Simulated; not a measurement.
**Rh in [Kr] 4d8 5s1: an all-electron calculation**

What are the levels of neutral rhodium, how large are its shells, and how does its energy divide?

The numbers are computed with a radial shooting solver on a logarithmic mesh, Libxc functionals (Dirac Kohn-Sham, exchange-only PBE, spin-unpolarised, spherical densities, finite nucleus; open shells are shared between the two j in proportion to 2j + 1), except any that are marked as measured or tabulated.

### 1 The system

| Quantity | Value |
| --- | --- |
| element | rhodium (Z = 45) |
| charge | 0 |
| electrons | 45 |
| configuration | [Kr] 4d8 5s1 |
| nuclear rms radius | 4.4945 fm |

Outer shells as boxes (Hund's rule):

Rh
```
[Kr] core
4d [↑↓][↑↓][↑↓][↑ ][↑ ]
5s [↑ ]
```

### 2 The calculation

Settings of this run:

```text
Z 45
configuration [Kr] 4d8 5s1 5p0 6s0 4f0 5d0
relativity Dirac
functional pbe,
spin unpolarised
j_filling average
nucleus finite rms 4.4945 fm
c 137.035999084
```

Q: Predict the outcome of this run.

As calculated:

| quantity | value |
| --- | --- |
| total energy | -4782.62522 hartree |
| exchange-correlation share of it | 2.85 % |
| −T/E | 1.0430 |
| highest occupied level | 5s1/2, -3.763 eV |
| most extended occupied level | 5s1/2, <r> = 3.42 bohr |
| radius at density 0.001 e/bohr³ | 4.47 bohr |
| maxima of the radial density | 4 |
| ionisation energy, NIST | 7.459 (exp.) eV |

**Reading.** The radial density shows 4 maxima for 5 occupied principal shells; where shells overlap, one shows as a shoulder or not at all. −T/E is 1.043: with relativity the kinetic term as defined here no longer equals −E. The top level binds by 3.763 eV, 50 % of the NIST ionisation energy of 7.459 eV; the potential of a semilocal functional falls off too fast, so its top eigenvalue is too shallow. Spin polarisation and multiplet splitting are left out. Sharing an open shell by 2j + 1 raises it above the true ground level by a part of the spin-orbit splitting, which enters the differences from NIST.

**Sources of the measured values.**

NIST reports: ionisation energy of Rh 7.4589 eV.

Cost: the run behind this needed 0.16 s on one thread (processor not recorded).
